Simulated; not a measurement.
# AlGaN2: energy landscapes, part 2 of 2

This session takes AlGaN2 and sets out to get the zone-centre phonons and freeze in mode 4 at growing amplitude.

DFT r2SCAN, scalar-relativistic, plane waves, PAW. The steps go on from the part before.

### 10 Point x = 0.125 Å

Input file input.yaml:

```yaml
crystal:
  lattice:
    - [3.1385264188, 0.0, 0.0]
    - [0.0, 3.1385264188, 0.0]
    - [0.0, 0.0, 8.8447134538]
  atoms:
    - { symbol: Al, position: [0.5038422649, 0.4961577351, 0.25] }
    - { symbol: Al, position: [0.4961577351, 0.5038422649, 0.75] }
    - { symbol: Ga, position: [-0.0281623717, -0.0281623717, 0.0] }
    - { symbol: Ga, position: [0.0281623717, 0.0281623717, 0.5] }
    - { symbol: "N", position: [0.5198273232, 0.0006439076, 0.3695415852] }
    - { symbol: "N", position: [0.4801726768, -0.0006439076, 0.8695415852] }
    - { symbol: "N", position: [-0.0006439076, 0.4801726768, 0.1304584148] }
    - { symbol: "N", position: [0.0006439076, 0.5198273232, 0.6304584148] }
basis:
  ecutwfc: 500
kpoints:
  mp_grid: { grid: [8, 8, 4] }
hamiltonian:
  xc: r2scan
scf:
  occupations: { method: gaussian, width: 0.05 }
output:
  forces: true
  stress: true
  eigenvalues: true
```

On the command line:

```bash
> dft run input.yaml --threads 2 --pin off --max-ram 5120MiB --backend cpu --events-out ev --progress --plain --runs-dir out
```

What it wrote, cut to the lines that bear on the results:

```text
[...]
SCF converged after 7 iterations
Free energy (F): -10209.504577 eV
[...]
E sigma→0 (E₀):  -10209.504577 eV
Fermi energy:    9.847922 eV
[...]
--- Forces (eV/Å), atoms counted from 1 ---
  atom   1  Al    -0.02908866     0.02908866     0.00000000
  atom   2  Al     0.02908866    -0.02908866     0.00000000
  atom   3  Ga     0.56531723     0.56531723     0.00000000
  atom   4  Ga    -0.56531723    -0.56531723     0.00000000
  atom   5  N     -0.08479767    -0.00203806     0.01176106
  atom   6  N      0.08479767     0.00203806     0.01176106
  atom   7  N      0.00203806     0.08479767    -0.01176106
  atom   8  N     -0.00203806    -0.08479767    -0.01176106
[...]
--- Stress (GPa, compression-positive) ---
       -0.204261      -0.090411      -0.000000
       -0.090411      -0.204261       0.000000
       -0.000000       0.000000       0.390054
  P = ⅓ Tr σ = -0.0062 GPa (-0.062 kbar)
--- Band table (eV; the first three rows and the last of 63) ---
[...]
```

Run time: 8.2 s. Hardware: 2 threads of Intel Xeon 6975P-C (Granite Rapids), shared host; peak memory 0.61 GiB.

### 11 At x = 0.075 Å

Input file input.yaml:

```yaml
crystal:
  lattice:
    - [3.1385264188, 0.0, 0.0]
    - [0.0, 3.1385264188, 0.0]
    - [0.0, 0.0, 8.8447134538]
  atoms:
    - { symbol: Al, position: [0.5023053589, 0.4976946411, 0.25] }
    - { symbol: Al, position: [0.4976946411, 0.5023053589, 0.75] }
    - { symbol: Ga, position: [-0.016897423, -0.016897423, 0.0] }
    - { symbol: Ga, position: [0.016897423, 0.016897423, 0.5] }
    - { symbol: "N", position: [0.5118963939, 0.0003863446, 0.3695415852] }
    - { symbol: "N", position: [0.4881036061, -0.0003863446, 0.8695415852] }
    - { symbol: "N", position: [-0.0003863446, 0.4881036061, 0.1304584148] }
    - { symbol: "N", position: [0.0003863446, 0.5118963939, 0.6304584148] }
basis:
  ecutwfc: 500
kpoints:
  mp_grid: { grid: [8, 8, 4] }
hamiltonian:
  xc: r2scan
scf:
  occupations: { method: gaussian, width: 0.05 }
output:
  forces: true
  stress: true
  eigenvalues: true
```

On the command line:

```bash
> dft run input.yaml --threads 2 --pin off --max-ram 5120MiB --backend cpu --events-out ev --progress --plain --runs-dir out
```

What it wrote, cut to the lines that bear on the results:

```text
[...]
SCF converged after 7 iterations
Free energy (F): -10209.575813 eV
[...]
E sigma→0 (E₀):  -10209.575813 eV
Fermi energy:    9.853401 eV
[...]
--- Forces (eV/Å), atoms counted from 1 ---
  atom   1  Al    -0.01767961     0.01767961     0.00000000
  atom   2  Al     0.01767961    -0.01767961     0.00000000
  atom   3  Ga     0.34090299     0.34090299     0.00000000
  atom   4  Ga    -0.34090299    -0.34090299     0.00000000
  atom   5  N     -0.04942857    -0.00124072     0.00449971
  atom   6  N      0.04942857     0.00124072     0.00449971
  atom   7  N      0.00124072     0.04942857    -0.00449971
  atom   8  N     -0.00124072    -0.04942857    -0.00449971
[...]
--- Stress (GPa, compression-positive) ---
       -0.071362      -0.032963      -0.000000
       -0.032963      -0.071362       0.000000
       -0.000000       0.000000       0.147707
  P = ⅓ Tr σ = 0.0017 GPa (0.017 kbar)
--- Band table (eV; the first three rows and the last of 63) ---
[...]
```

Run time: 8.5 s. Hardware: 2 threads of Intel Xeon 6975P-C (Granite Rapids), shared host; peak memory 0.61 GiB.

### 12 At x = 0.025 Å

Input file input.yaml:

```yaml
crystal:
  lattice:
    - [3.1385264188, 0.0, 0.0]
    - [0.0, 3.1385264188, 0.0]
    - [0.0, 0.0, 8.8447134538]
  atoms:
    - { symbol: Al, position: [0.500768453, 0.499231547, 0.25] }
    - { symbol: Al, position: [0.499231547, 0.500768453, 0.75] }
    - { symbol: Ga, position: [-0.0056324743, -0.0056324743, 0.0] }
    - { symbol: Ga, position: [0.0056324743, 0.0056324743, 0.5] }
    - { symbol: "N", position: [0.5039654646, 0.0001287815, 0.3695415852] }
    - { symbol: "N", position: [0.4960345354, -0.0001287815, 0.8695415852] }
    - { symbol: "N", position: [-0.0001287815, 0.4960345354, 0.1304584148] }
    - { symbol: "N", position: [0.0001287815, 0.5039654646, 0.6304584148] }
basis:
  ecutwfc: 500
kpoints:
  mp_grid: { grid: [8, 8, 4] }
hamiltonian:
  xc: r2scan
scf:
  occupations: { method: gaussian, width: 0.05 }
output:
  forces: true
  stress: true
  eigenvalues: true
  write_density: true
  write_potential: true
  elf: true
  volumetric_format: npy
```

On the command line:

```bash
> dft run input.yaml --threads 2 --pin off --max-ram 5120MiB --backend cpu --events-out ev --progress --plain --runs-dir out
```

What it wrote:

```text
Warning: RAYON_NUM_THREADS=2 ignored (pool sized by the plan → 2); use --threads N
Engine: dft, x86_64-unknown-linux-gnu
Pseudopotentials: kind: paw
Pseudopotential: Al, paw, valence charge 3, recommended cutoff 500 eV (meta_gga), Al.paw
Pseudopotential: Ga, paw, valence charge 13, recommended cutoff 500 eV (meta_gga), Ga.paw
Pseudopotential: N, paw, valence charge 5, recommended cutoff 500 eV (meta_gga), N.paw
Functional definition: r2SCAN
  parameter k0 = 0.174
  parameter k1 = 0.065
  parameter a1 = 4.9479
  exchange = r2scan_x(k0 = k0, k1 = k1, a1 = a1)
  correlation = r2scan_c
Crystal: 8 atoms, lattice volume = 87.124 Å³
Basis set: ecut = 500 eV, 2213 PW (Γ), exchange–correlation on 96×96×288 points (64 copies of the dense FFT grid, shifted against one another)
Bands: 34, of which v1, the nominal top of the filled ones, is band 26 counted from 1 (25 counted from 0)
Symmetry: 4 space group operations
Space group: C2221 (ITA 20), of the structure as read, at distance tolerance 4.4e-5 Å
k-points: 63 of 256 (time reversal used)
Non-local potential: Al, projectors of the file, l = 0: 2, l = 1: 2, l = 2: 1
Non-local potential: Ga, projectors of the file, l = 0: 2, l = 1: 2, l = 2: 3, l = 3: 1
Non-local potential: N, projectors of the file, l = 0: 2, l = 1: 2, l = 2: 1
PAW form: soft (Blöchl's): semilocal exchange-correlation on the pseudo side does not see the compensation charge
PAW frozen core: Al, regenerated for the run's functional (the file was generated under x = pbe(κ = 0.804, μ = 0.2195149727645171), c = pbe(β = 0.06672455060314922))
PAW frozen core: Ga, regenerated for the run's functional (the file was generated under x = pbe(κ = 0.804, μ = 0.2195149727645171), c = pbe(β = 0.06672455060314922))
PAW frozen core: N, regenerated for the run's functional (the file was generated under x = pbe(κ = 0.804, μ = 0.2195149727645171), c = pbe(β = 0.06672455060314922))
PAW one-centre angular grid: Al, 302 points (default); XC on 160 Gauss nodes
PAW one-centre angular grid: Ga, 590 points (default); XC on 160 Gauss nodes
PAW one-centre angular grid: N, 302 points (default); XC on 160 Gauss nodes
Initial density: superposition of atomic densities (neutral atoms: chi_scale 0, normalization atom), corrected by the library's trained network
Initial wavefunctions: pseudopotential atomic-orbital guess
Functional: x = r2scan, c = r2scan; τ floored in thin density (d = 2e-4 eV/Å³)
SCF iter   1: F=—  HF=-10209.409368 eV  |F-HF|=—  |Δ(HF+E_count)|=         —  Δρ=9.80e-3  dr2=4.94e-2  dr2_τ=4.99e-1  ethr=1.77e-3  ⟨swp⟩=6.8  Hψ=9748  notcnv=0  defer=11
preconditioner: auto → Resta (q_TF=auto, 2.503 Å⁻¹)  ε∞=3.9  [insulator: Δε(μ)=3.313 eV  Ē_g=16.752 eV  σ=0.050 eV  W_gap=1.00  n_scr=26 (ndim 8)  ℏωp=28.7 eV  f_vac=0.000  D(μ)=0.00/eV (n_scr^D=0)  ε∞_Penn≈3.9]
SCF iter   2: F=—  HF=-10209.613902 eV  |F-HF|=—  |Δ(HF+E_count)|=   2.05e-1  Δρ=5.33e-3  dr2=1.87e-2  dr2_τ=3.81e-4  ethr=9.51e-5  ⟨swp⟩=2.2  Hψ=4607  notcnv=0  defer=197
SCF iter   3: F=—  HF=-10209.611776 eV  |F-HF|=—  |Δ(HF+E_count)|=   2.13e-3  Δρ=3.09e-3  dr2=4.13e-3  dr2_τ=2.46e-4  ethr=3.60e-5  ⟨swp⟩=2.7  Hψ=3655  notcnv=0  defer=197
SCF iter   4: F=—  HF=-10209.611467 eV  |F-HF|=—  |Δ(HF+E_count)|=   3.09e-4  Δρ=3.38e-4  dr2=9.87e-5  dr2_τ=4.24e-5  ethr=7.95e-6  ⟨swp⟩=2.0  Hψ=3499  notcnv=0  defer=197
SCF iter   5: F=—  HF=-10209.611478 eV  |F-HF|=—  |Δ(HF+E_count)|=   1.13e-5  Δρ=1.42e-4  dr2=9.46e-6  dr2_τ=1.26e-6  ethr=1.90e-7  ⟨swp⟩=2.0  Hψ=3528  notcnv=0  defer=197
SCF iter   6: F=—  HF=-10209.611483 eV  |F-HF|=—  |Δ(HF+E_count)|=   4.64e-6  Δρ=3.16e-5  dr2=1.19e-6  dr2_τ=5.17e-8  ethr=1.82e-8  ⟨swp⟩=2.0  Hψ=2701  notcnv=0  defer=197
SCF iter   7: F=-10209.611482 eV  HF=-10209.611482 eV  |F-HF|=4.62e-10  |Δ(HF+E_count)|=   8.60e-8  Δρ=4.90e-6  dr2=1.95e-8  dr2_τ=2.40e-9  ethr=1.92e-10  ⟨swp⟩=12.1  Hψ=15166  notcnv=0
SCF 1 converged in 7 iterations: F = -10209.611482 eV  dr2 = 1.95e-8
SCF converged after 7 iterations
Free energy (F): -10209.611482 eV
Harris-Foulkes:  -10209.611482 eV  (|F-HF|=4.62e-10)
Internal energy: -10209.611482 eV  (E = F + TS)
E sigma→0 (E₀):  -10209.611482 eV
Fermi energy:    9.856315 eV
--- Per-component energies (eV) ---
  E_band       = -24.294002
  E_kinetic    = 815.090022
  E_local      = -4941.624741  (includes V_loc(G=0)·N_el)
  E_nonlocal   = 1061.391424
  E_hartree    = 2244.646568
  E_xc         = -441.213587
  E_vxc        = -525.542817  (∫ρ·V_xc dr)
  E_paw        = -5479.374614  (= ΣΔE_a)
  E_vpaw       = -951.399480  (= ΣTr[D̂ρ^β])
  E_aug_tail   = -0.000029  (compensation charges beyond the density's cutoff)
  E_vtau       = 28.495050  (kinetic-family band-sum trace: ∫τ·v_τ [+ j·A + Jᵃ·Aᵃ] dr)
  E_ewald      = -3466.981912
  E_core_change = -1.544614  (= ΣΔE_core)
  E_smearing   = -0.000000  (= −TS)
  E_closure    = 0.000000  (closes the sum)
  Σ components = -10209.611482   (vs F -10209.611482, Δ=0.00e0)
--- Forces (eV/Å), atoms counted from 1 ---
  atom   1  Al    -0.00593113     0.00593113     0.00000000
  atom   2  Al     0.00593113    -0.00593113     0.00000000
  atom   3  Ga     0.11392139     0.11392139     0.00000000
  atom   4  Ga    -0.11392139    -0.11392139     0.00000000
  atom   5  N     -0.01623072    -0.00041571     0.00088403
  atom   6  N      0.01623072     0.00041571     0.00088403
  atom   7  N      0.00041571     0.01623072    -0.00088403
  atom   8  N     -0.00041571    -0.01623072    -0.00088403
  max |Σ_I F_I| component: 1.73e-17 eV/Å
--- Stress (GPa, compression-positive) ---
       -0.004746      -0.003686      -0.000000
       -0.003686      -0.004746       0.000000
       -0.000000       0.000000       0.026658
  P = ⅓ Tr σ = 0.0057 GPa (0.057 kbar)
--- Band table (eV; the first three rows and the last of 63) ---
  k-point 0: bands = ["-8.1273", "-7.3836", "-7.0481", "-6.5652", "-5.2250", "-5.2249", "-5.2175", "-5.2171", "-5.1508", "-5.1149", "-4.9974", "-4.9972", "-4.9237", "-4.1005", "2.5628", "4.2585", "5.5963", "5.7785", "5.7794", "6.5495", "6.5497", "7.1770", "7.1772", "7.9591", "8.1719", "8.1723", "11.5400", "12.2595", "13.9992", "14.1629", "16.5607", "16.9014", "18.2776", "20.1217"]
  k-point 1: bands = ["-8.0603", "-7.5929", "-6.8763", "-6.5944", "-5.2239", "-5.2238", "-5.2186", "-5.2183", "-5.1491", "-5.1297", "-4.9973", "-4.9972", "-4.8022", "-4.2263", "2.7493", "3.8626", "5.8483", "5.8492", "6.0530", "6.3426", "6.3430", "7.4150", "7.4157", "7.6120", "8.0675", "8.0679", "11.8804", "12.5096", "13.4988", "13.8682", "16.6468", "17.0284", "18.4502", "20.0510"]
  k-point 2: bands = ["-7.8694", "-7.8694", "-6.6925", "-6.6925", "-5.2213", "-5.2213", "-5.2211", "-5.2211", "-5.1431", "-5.1431", "-4.9973", "-4.9973", "-4.5188", "-4.5188", "3.2374", "3.2374", "6.0502", "6.0502", "6.0507", "6.0507", "6.8568", "6.8568", "7.7858", "7.7858", "7.7861", "7.7861", "12.6302", "12.6302", "13.1646", "13.1646", "16.8706", "16.8706", "19.2232", "19.2232"]
  k-point 62: bands = ["-6.5622", "-6.5622", "-6.5616", "-6.5616", "-5.2050", "-5.2050", "-5.0496", "-5.0496", "-5.0251", "-5.0251", "-3.8927", "-3.8927", "-3.8920", "-3.8920", "2.3713", "2.3713", "3.3799", "3.3799", "5.1015", "5.1015", "5.3323", "5.3323", "5.3506", "5.3506", "5.4084", "5.4084", "13.3016", "13.3016", "13.3026", "13.3026", "16.3804", "16.3804", "18.5762", "18.5762"]
```

It took 10 s on 2 threads of Intel Xeon 6975P-C (Granite Rapids), shared host; peak memory 0.62 GiB.

Axes a, b and c in the maps are those of this run's conventional cell (a, b, c = 4.439, 4.439, 8.845 Å).

Density in a lattice plane of the grid's cell (edges 4.44 and 8.84 Å, at 0.000 of the third edge), which holds Al and Ga.

Ten even steps from ' ' (0.04 e/Å³) to '@' (52.53 e/Å³):
```
..                      
                        
                        
                        
                        
                        
                        
                        
..                      
@@::                  ::
..                      
                        
                        
                        
                        
                        
                        
                        
..                      
@@::                  ::
```
Columns run along the first of these edges and rows up along the second, over one cell in 12 and 20 even steps from the bottom left corner. Atoms in the plane (fractional): Al at (0.50, 0.25), Al at (0.50, 0.75), Ga at (1.00, 0.00), Ga at (1.00, 0.50).

ELF in the same plane.

Ten even steps from '0' (0.01) to '9' (0.64):
```
013321012331
235873137752
136995159962
013661015530
001210001210
013661016530
136995159962
235873137752
013321012331
402210001220
013321012331
225773137853
126995159963
003561016631
001210001210
003551016631
126995159963
225773137853
013321012331
502210001220
```
Columns run along the first of these edges and rows up along the second, over one cell in 12 and 20 even steps from the bottom left corner. Atoms in the plane (fractional): Al at (0.50, 0.25), Al at (0.50, 0.75), Ga at (1.00, 0.00), Ga at (1.00, 0.50).

Both are smooth fields of the valence electrons: close to the nuclei they are not physical.

The highest ELF values outside the cores: 0.89 on the N–Al line, 0.8 Å from N; 0.84 in the shell around N, 0.7 Å from N.

### 13 Results of the scan

All points in order; energies are free energies above the reference cell:

| x (Å) | ΔE (meV/cell) | force along the mode (eV/Å) | pressure (GPa) | gap on the mesh (eV) |
| --- | --- | --- | --- | --- |
| -0.200 | 284.4 | 2.833 | 0.0 | 3.28 |
| -0.100 | 71.3 | 1.425 | 0.0 | 3.35 |
| 0.000 | 0.0 | 0.000 | 0.0 | 3.37 |
| 0.025 | 4.5 | -0.357 | 0.0 | 3.37 |
| 0.050 | 17.8 | -0.713 | 0.0 | 3.36 |
| 0.075 | 40.1 | -1.069 | 0.0 | 3.36 |
| 0.125 | 111.4 | -1.779 | 0.0 | 3.34 |
| 0.150 | 160.3 | -2.132 | 0.0 | 3.32 |
| 0.175 | 218.0 | -2.484 | 0.0 | 3.30 |

Not run, since symmetry makes them alike: 0.200 repeats -0.200, -0.150 repeats 0.150, 0.100 repeats -0.100, -0.050 repeats 0.050. Energy, pressure and gap are the same there.

### 14 Outcome

What follows sums up all 2 parts.

| quantity | value |
| --- | --- |
| modes | 24 from 0 to 823 cm⁻¹ |
| harmonic wavenumber of the mode (freezing in a mode) | 159 cm⁻¹ |
| the same from the force at an amplitude of 0.025 Å (freezing in a mode) | 159 cm⁻¹ |

**Reading.** Normal modes: no mode of this cell is imaginary beyond 10 cm⁻¹; other wave vectors were not probed. Freezing in a mode: the force at the smallest amplitude gives 159 cm⁻¹ against 159 cm⁻¹ from the phonon run, so the curve is close to a parabola there. The undisturbed cell stays the lowest of the sampled points. The gap on the mesh stays between 3.28 and 3.37 eV.
